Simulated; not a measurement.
The system is YbGe2Ru2.

```
Yb Ru Ge
1.0
    -2.10150    2.10150    4.88150
     2.10150   -2.10150    4.88150
     2.10150    2.10150   -4.88150
Yb Ru Ge
1 2 2
Direct
  0.00000 0.00000 0.00000
  0.25000 0.75000 0.50000
  0.75000 0.25000 0.50000
  0.62500 0.62500 0.00000
  0.37500 0.37500 0.00000
```

Alike in all runs: program unnamed; functional PBEsol; potentials or basis built-in PAW; cutoff 420 eV (not typed: the program's choice for these potentials); k mesh 8 × 8 × 8; occupations fermi-dirac, width 0.05 eV.

The same cell was started in several ways:

```csv
start,free energy over the lowest (meV/atom),net moment (μB),site or absolute moments (μB),gap
"collinear spin, ferromagnetic start of up to 1.5 μB; fixed moment 4.5",469.9,4.50,Yb +0.74; Ru +1.24; Ge +0.08,-
"collinear spin, ferromagnetic start of up to 1.27 μB; fixed moment 3.8",335.6,3.80,Yb +0.69; Ru +1.01; Ge +0.06,-
"collinear spin, program default start; fixed moment 0",0.0,0.00,-,-
"collinear spin, ferromagnetic start of up to 0.73 μB; fixed moment 2.2",94.6,2.20,Yb +0.53; Ru +0.54; Ge +0.03,-
"collinear spin, ferromagnetic start of up to 1 μB; fixed moment 3",201.8,3.00,Yb +0.62; Ru +0.76; Ge +0.05,-
"collinear spin, ferromagnetic start of up to 2 μB; fixed moment 6",810.6,6.00,Yb +0.89; Ru +1.67; Ge +0.12,-
"collinear spin, ferromagnetic start of up to 0.27 μB; fixed moment 0.8",7.1,0.80,Yb +0.30; Ru +0.18; Ge +0.01,-
"collinear spin, ferromagnetic start of up to 0.5 μB; fixed moment 1.5",35.9,1.50,Yb +0.43; Ru +0.36; Ge +0.02,-
```

All polarised runs hold their moment fixed, so the table maps the energy against it. A still lower state may exist.

Caveats: spin-orbit coupling is left out, which moves the levels of the heavy elements; the total moment is fixed, so each spin has its own Fermi level; without U or exact exchange the f levels are misplaced, which can close gaps and shift moments and volumes.

Time and hardware: 8 timed runs behind this (PBEsol single point; inputs of 5 atoms) took 22 to 45 s of wall time each (median 37 s), on 2 threads of Arm Neoverse V1. Launch command: `dft run input.yaml --threads 2 --pin off --max-ram 5632MiB --backend cpu --events-out ev --progress --plain --runs-dir out`. The hosts were shared, and the program was a development build.
